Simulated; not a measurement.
**C₂H₄ClFSi: single points with varied inputs**

How do the results and run time of C₂H₄ClFSi respond when the settings are drawn wide?

Program: an electronic-structure code, Gaussian basis. Level of theory: the settings change from run to run. These are calculated values, not measurements.

## Step 1: The geometry

The geometry comes from an earlier relaxation with PBE0-D4 in a triple-zeta def2 set; it is a stationary point, not always the lowest conformer.

9 atoms, charge 0, spin multiplicity 1.

Atoms are counted from 1 here; the program's logs count them from 0.

Bond lengths: F1–C2 1.366 Å, C2–Si3 1.873 Å, C2–C4 1.507 Å, C2–H6 1.090 Å, Si3–C4 1.868 Å, Si3–H7 1.476 Å, Si3–H8 1.476 Å, C4–Cl5 1.757 Å, C4–H9 1.089 Å. Angles: F1–C2–Si3 127.3°, F1–C2–C4 117.5°, F1–C2–H6 111.2°, Si3–C2–C4 66.1°, Si3–C2–H6 113.7°, C4–C2–H6 113.7°, C2–Si3–C4 47.5°, C2–Si3–H7 116.6°, C2–Si3–H8 121.8°, C4–Si3–H7 121.2°, C4–Si3–H8 115.6°, H7–Si3–H8 116.6°, C2–C4–Si3 66.4°, C2–C4–Cl5 120.0°, C2–C4–H9 111.8°, Si3–C4–Cl5 129.5°, Si3–C4–H9 110.8°, Cl5–C4–H9 111.0°.

## Step 2: HSE06/def2-TZVPP

Set apart from the defaults: D4 dispersion.

Contents of in.yaml:

```yaml
crystal:
  periodic: [false, false, false]
  atoms:
    - {symbol: F, position_ang: [-1.573997, -1.029030, 0.940048]}
    - {symbol: C, position_ang: [-0.471557, -0.240596, 0.773787]}
    - {symbol: Si, position_ang: [1.004418, -0.571264, -0.330463]}
    - {symbol: C, position_ang: [-0.419484, 0.631277, -0.454418]}
    - {symbol: Cl, position_ang: [-0.423027, 2.380959, -0.290893]}
    - {symbol: H, position_ang: [-0.219624, 0.284062, 1.694933]}
    - {symbol: H, position_ang: [2.321567, -0.145701, 0.182261]}
    - {symbol: H, position_ang: [1.003834, -1.664542, -1.322381]}
    - {symbol: H, position_ang: [-1.133631, 0.308534, -1.209976]}
basis:
  gaussian: {orbitals: def2-TZVPP}
hamiltonian: {xc: {name: HSE06}, dispersion: d4}
output: {forces: true}
```

Run with:

```bash
> dft run in.yaml --threads 4 --pin off --events-out ev --progress --plain --max-ram 10444MiB
```

What it wrote, shortened:

```text
Functional definition: HSE06
  name "HSE06"
  cite "Heyd, Scuseria & Ernzerhof, J. Chem. Phys. 118, 8207 (2003) doi:10.1063/1.1564060"
  cite "Krukau, Vydrov, Izmaylov & Scuseria, J. Chem. Phys. 125, 224106 (2006) doi:10.1063/1.2404663"
  cite "Heyd & Scuseria, J. Chem. Phys. 120, 7274 (2004) doi:10.1063/1.1668634"
  cite "Ernzerhof & Perdew, J. Chem. Phys. 109, 3313 (1998) doi:10.1063/1.476928"
  cite "Perdew, Burke & Ernzerhof, Phys. Rev. Lett. 77, 3865 (1996) doi:10.1103/PhysRevLett.77.3865"
  parent pbe
[...]
  # The whole range is PBE's own exchange, as in plane waves. The composition of these papers is wPBEh.
[...]
1368 factors; their error is unknown
104 factors; integrals over basis functions are off by at most 4.2e-7 eV
[...]
mean field -25244.11750426 eV, -927.7042072040 hartree, gradient 4.3e-5 eV, S^2 0.000000; 0 other end points of the search recorded, 0 dependent functions left out
[...]
reference -25244.11754430 eV, -927.7042086755 hartree; 28, 28 occupied and 205, 205 virtual orbitals, 1368 factors
Total energy: -25244.28179388 eV, -927.7102447363 hartree
Atom 0 at    -1.573997    -1.029030     0.940048 Å, force     0.008953     0.002132    -0.000179 eV/Å
Atom 1 at    -0.471557    -0.240596     0.773787 Å, force    -0.010944     0.013701     0.030006 eV/Å
Atom 2 at     1.004418    -0.571264    -0.330463 Å, force     0.020921    -0.014348    -0.004645 eV/Å
Atom 3 at    -0.419484     0.631277    -0.454418 Å, force    -0.021833    -0.016162    -0.017635 eV/Å
Atom 4 at    -0.423027     2.380959    -0.290893 Å, force    -0.002023     0.014211    -0.000538 eV/Å
Atom 5 at    -0.219624     0.284062     1.694933 Å, force    -0.007291    -0.012119    -0.019525 eV/Å
Atom 6 at     2.321567    -0.145701     0.182261 Å, force     0.000222    -0.000194     0.000255 eV/Å
Atom 7 at     1.003834    -1.664542    -1.322381 Å, force    -0.001828     0.001783    -0.001477 eV/Å
Atom 8 at    -1.133631     0.308534    -1.209976 Å, force     0.013825     0.010996     0.013738 eV/Å
Dipole moment:     0.354291    -0.218528    -0.105140 e Å
```

Run time: 4.5 s. Hardware: 4 threads, shared host; peak memory 0.71 GiB.

Largest force 0.035 eV/Å, dipole 2.06 D.

## Step 3: r2SCAN/6-31++G**

This run has charge +1, multiplicity 2, density fitting with cc-pVTZ-jkfit, a grid of angular degree 11, high accuracy.

Changes to in.yaml since step 2:

```diff
@@ -13,4 +13,6 @@
 basis:
-  gaussian: {orbitals: def2-TZVPP}
-hamiltonian: {xc: {name: HSE06}, dispersion: d4}
-output: {forces: true}
+  gaussian: {orbitals: "6-31++G**", fitting: {mean_field: cc-pVTZ-jkfit}, final_grid: {core_spheres: 5, valence_spheres: 4, degree: 11}}
+total_charge: 1
+magnetization: {spin_polarized: true, initial_magnetization: 1}
+hamiltonian: {xc: {name: r2SCAN}}
+accuracy: high
```

Same command.

What it wrote, shortened:

```text
Functional definition: r2SCAN
  name "r2SCAN"
  cite "Furness, Kaplan, Ning, Perdew & Sun, J. Phys. Chem. Lett. 11, 8208 (2020) doi:10.1021/acs.jpclett.0c02405"
  cite "Furness, Kaplan, Ning, Perdew & Sun, J. Phys. Chem. Lett. 11, 9248 (2020) doi:10.1021/acs.jpclett.0c03077"
  parent r2scan
[...]
599 factors; integrals over basis functions are off by at most 2.7e-1 eV
[...]
mean field -25240.75015508 eV, -927.5804594043 hartree, gradient 1.3e-8 eV, S^2 0.753620; 4 other end points of the search recorded, 0 dependent functions left out
reference -25240.75016358 eV, -927.5804597166 hartree; 28, 27 occupied and 99, 100 virtual orbitals, 599 factors
Total energy: -25240.75016358 eV, -927.5804597166 hartree
```

Run time: 3.8 s. Hardware: 4 threads, shared host.

⟨S²⟩ 0.754.

## Step 4: SPW92/def2-TZVPD

Set apart from the defaults: atoms shaken by 0.15 Å.

Contents of in.yaml:

```yaml
crystal:
  periodic: [false, false, false]
  atoms:
    - {symbol: F, position_ang: [-1.508681, -1.026376, 1.243768]}
    - {symbol: C, position_ang: [-0.524385, -0.033135, 0.772555]}
    - {symbol: Si, position_ang: [1.107141, -0.726564, -0.262583]}
    - {symbol: C, position_ang: [-0.290959, 0.792565, -0.459871]}
    - {symbol: Cl, position_ang: [-0.503519, 2.327158, -0.231482]}
    - {symbol: H, position_ang: [-0.233964, 0.271015, 1.830992]}
    - {symbol: H, position_ang: [2.457845, -0.021039, 0.502845]}
    - {symbol: H, position_ang: [0.728837, -1.488284, -1.206459]}
    - {symbol: H, position_ang: [-1.181729, 0.392928, -1.204518]}
basis:
  gaussian: {orbitals: def2-TZVPD}
hamiltonian: {xc: {name: SPW92}}
output: {forces: true}
```

Launched as before.

What it wrote, shortened:

```text
Functional definition: SPW92
  name "SPW92"
  cite "Dirac, Proc. Camb. Phil. Soc. 26, 376 (1930) doi:10.1017/S0305004100016108"
  cite "Slater, Phys. Rev. 81, 385 (1951) doi:10.1103/PhysRev.81.385"
  cite "Perdew & Wang, Phys. Rev. B 45, 13244 (1992) doi:10.1103/PhysRevB.45.13244"
[...]
1304 factors; their error is unknown
[...]
mean field -25145.24461697 eV, -924.0706956146 hartree, gradient 3.9e-5 eV, S^2 0.000000; 0 other end points of the search recorded, 0 dependent functions left out
[...]
reference -25145.24468106 eV, -924.0706979698 hartree; 28, 28 occupied and 211, 211 virtual orbitals, 1304 factors
Total energy: -25145.24468106 eV, -924.0706979698 hartree
Atom 0 at    -1.508681    -1.026376     1.243768 Å, force     0.346959     1.527564    -1.978384 eV/Å
Atom 1 at    -0.524385    -0.033135     0.772555 Å, force     2.136536    -3.084284     2.258605 eV/Å
Atom 2 at     1.107141    -0.726564    -0.262583 Å, force     0.479530     7.233145     6.772545 eV/Å
Atom 3 at    -0.290959     0.792565    -0.459871 Å, force    -2.986839    -7.785806    -0.763608 eV/Å
Atom 4 at    -0.503519     2.327158    -0.231482 Å, force     0.074934     6.254949     0.452018 eV/Å
Atom 5 at    -0.233964     0.271015     1.830992 Å, force     0.247548     0.713259    -1.508261 eV/Å
Atom 6 at     2.457845    -0.021039     0.502845 Å, force    -1.558543    -1.367212    -1.444116 eV/Å
Atom 7 at     0.728837    -1.488284    -1.206459 Å, force    -1.053000    -3.887829    -4.766877 eV/Å
Atom 8 at    -1.181729     0.392928    -1.204518 Å, force     2.312875     0.396214     0.978077 eV/Å
Dipole moment:     0.424933    -0.156426    -0.209068 e Å
```

Wall time 2 s (4 threads, shared host).

Largest force 9.920 eV/Å, dipole 2.40 D.

## Step 5: r2SCAN/aug-pcseg-2

Options: atoms shaken by 0.08 Å, density fitting with cc-pVTZ-jkfit.

Contents of in.yaml:

```yaml
crystal:
  periodic: [false, false, false]
  atoms:
    - {symbol: F, position_ang: [-1.519255, -0.997764, 0.990425]}
    - {symbol: C, position_ang: [-0.524912, -0.122433, 0.898679]}
    - {symbol: Si, position_ang: [1.077639, -0.511418, -0.427603]}
    - {symbol: C, position_ang: [-0.327820, 0.546561, -0.365387]}
    - {symbol: Cl, position_ang: [-0.438122, 2.409504, -0.235995]}
    - {symbol: H, position_ang: [-0.116797, 0.349825, 1.705024]}
    - {symbol: H, position_ang: [2.304434, -0.201375, 0.198864]}
    - {symbol: H, position_ang: [1.207724, -1.695934, -1.278269]}
    - {symbol: H, position_ang: [-1.040203, 0.363903, -1.163291]}
basis:
  gaussian: {orbitals: aug-pcseg-2, fitting: {mean_field: cc-pVTZ-jkfit}}
hamiltonian: {xc: {name: r2SCAN}}
output: {forces: true}
```

Same command.

What it wrote, shortened:

```text
Functional definition: r2SCAN
  name "r2SCAN"
  cite "Furness, Kaplan, Ning, Perdew & Sun, J. Phys. Chem. Lett. 11, 8208 (2020) doi:10.1021/acs.jpclett.0c02405"
  cite "Furness, Kaplan, Ning, Perdew & Sun, J. Phys. Chem. Lett. 11, 9248 (2020) doi:10.1021/acs.jpclett.0c03077"
  parent r2scan
[...]
599 factors; integrals over basis functions are off by at most 9.4e-1 eV
[...]
mean field -25252.71147247 eV, -928.0200297106 hartree, gradient 1.7e-5 eV, S^2 0.000000; 0 other end points of the search recorded, 0 dependent functions left out
[...]
reference -25252.71149675 eV, -928.0200306029 hartree; 28, 28 occupied and 302, 302 virtual orbitals, 599 factors
Total energy: -25252.71149675 eV, -928.0200306029 hartree
Atom 0 at    -1.519255    -0.997764     0.990425 Å, force    -1.192002    -0.276701     0.809332 eV/Å
Atom 1 at    -0.524912    -0.122433     0.898679 Å, force     1.725841    -2.170843    -3.823092 eV/Å
Atom 2 at     1.077639    -0.511418    -0.427603 Å, force     0.336372    -1.264636     1.069212 eV/Å
Atom 3 at    -0.327820     0.546561    -0.365387 Å, force    -2.153555     3.099602    -0.886134 eV/Å
Atom 4 at    -0.438122     2.409504    -0.235995 Å, force     0.344946    -0.125752    -0.230040 eV/Å
Atom 5 at    -0.116797     0.349825     1.705024 Å, force     0.483192     0.828858     2.625281 eV/Å
Atom 6 at     2.304434    -0.201375     0.198864 Å, force     1.091749     0.559011     0.577801 eV/Å
Atom 7 at     1.207724    -1.695934    -1.278269 Å, force    -0.397580    -0.047372    -0.326736 eV/Å
Atom 8 at    -1.040203     0.363903    -1.163291 Å, force    -0.238962    -0.602167     0.184377 eV/Å
Dipole moment:     0.256405    -0.325717    -0.126245 e Å
```

Wall time 6 s (4 threads, shared host); peak memory 0.58 GiB.

Largest force 4.723 eV/Å, dipole 2.08 D.

## Step 6: LC-wPBE/def2-SVP

Set apart from the defaults: the search for lower states set to off.

Contents of in.yaml:

```yaml
crystal:
  periodic: [false, false, false]
  atoms:
    - {symbol: F, position_ang: [-1.573997, -1.029030, 0.940048]}
    - {symbol: C, position_ang: [-0.471557, -0.240596, 0.773787]}
    - {symbol: Si, position_ang: [1.004418, -0.571264, -0.330463]}
    - {symbol: C, position_ang: [-0.419484, 0.631277, -0.454418]}
    - {symbol: Cl, position_ang: [-0.423027, 2.380959, -0.290893]}
    - {symbol: H, position_ang: [-0.219624, 0.284062, 1.694933]}
    - {symbol: H, position_ang: [2.321567, -0.145701, 0.182261]}
    - {symbol: H, position_ang: [1.003834, -1.664542, -1.322381]}
    - {symbol: H, position_ang: [-1.133631, 0.308534, -1.209976]}
basis:
  gaussian: {orbitals: def2-SVP}
hamiltonian: {xc: {name: LC-wPBE}}
scf: {lower_state_search: off}
output: {forces: true}
```

The command is unchanged.

What it wrote, shortened:

```text
Functional definition: LC-wPBE
  name "LC-wPBE"
  cite "Vydrov & Scuseria, J. Chem. Phys. 125, 234109 (2006) doi:10.1063/1.2409292"
  cite "Heyd & Scuseria, J. Chem. Phys. 120, 7274 (2004) doi:10.1063/1.1668634"
  cite "Ernzerhof & Perdew, J. Chem. Phys. 109, 3313 (1998) doi:10.1063/1.476928"
  cite "Perdew, Burke & Ernzerhof, Phys. Rev. Lett. 77, 3865 (1996) doi:10.1103/PhysRevLett.77.3865"
  parent pbe
[...]
1087 factors; their error is unknown
352 factors; integrals over basis functions are off by at most 1.3e-5 eV
[...]
mean field -25235.61608884 eV, -927.3917859499 hartree, gradient 6.1e-6 eV, S^2 0.000000; 0 other end points of the search recorded, 0 dependent functions left out
[...]
reference -25235.61608884 eV, -927.3917859501 hartree; 28, 28 occupied and 70, 70 virtual orbitals, 1087 factors
Total energy: -25235.61608884 eV, -927.3917859501 hartree
Atom 0 at    -1.573997    -1.029030     0.940048 Å, force     0.185084     0.046057    -0.057713 eV/Å
Atom 1 at    -0.471557    -0.240596     0.773787 Å, force    -0.220557    -0.342286    -0.261118 eV/Å
Atom 2 at     1.004418    -0.571264    -0.330463 Å, force    -0.143152     0.045830     0.059761 eV/Å
Atom 3 at    -0.419484     0.631277    -0.454418 Å, force     0.270720     0.265487     0.197379 eV/Å
Atom 4 at    -0.423027     2.380959    -0.290893 Å, force     0.043172    -0.104370    -0.009360 eV/Å
Atom 5 at    -0.219624     0.284062     1.694933 Å, force     0.079204     0.217494     0.259296 eV/Å
Atom 6 at     2.321567    -0.145701     0.182261 Å, force     0.026111     0.020778     0.006474 eV/Å
Atom 7 at     1.003834    -1.664542    -1.322381 Å, force    -0.007712    -0.027761    -0.013080 eV/Å
Atom 8 at    -1.133631     0.308534    -1.209976 Å, force    -0.232870    -0.121229    -0.181639 eV/Å
Dipole moment:     0.378382    -0.233565    -0.111596 e Å
Checks for a lower state left out: stability, starts, cluster_reference, orbital_swaps, neighbouring_geometries, increment
```

It took 1.1 s on 4 threads, shared host.

Largest force 0.484 eV/Å, dipole 2.20 D.

(Continued in part 2 of 2.)
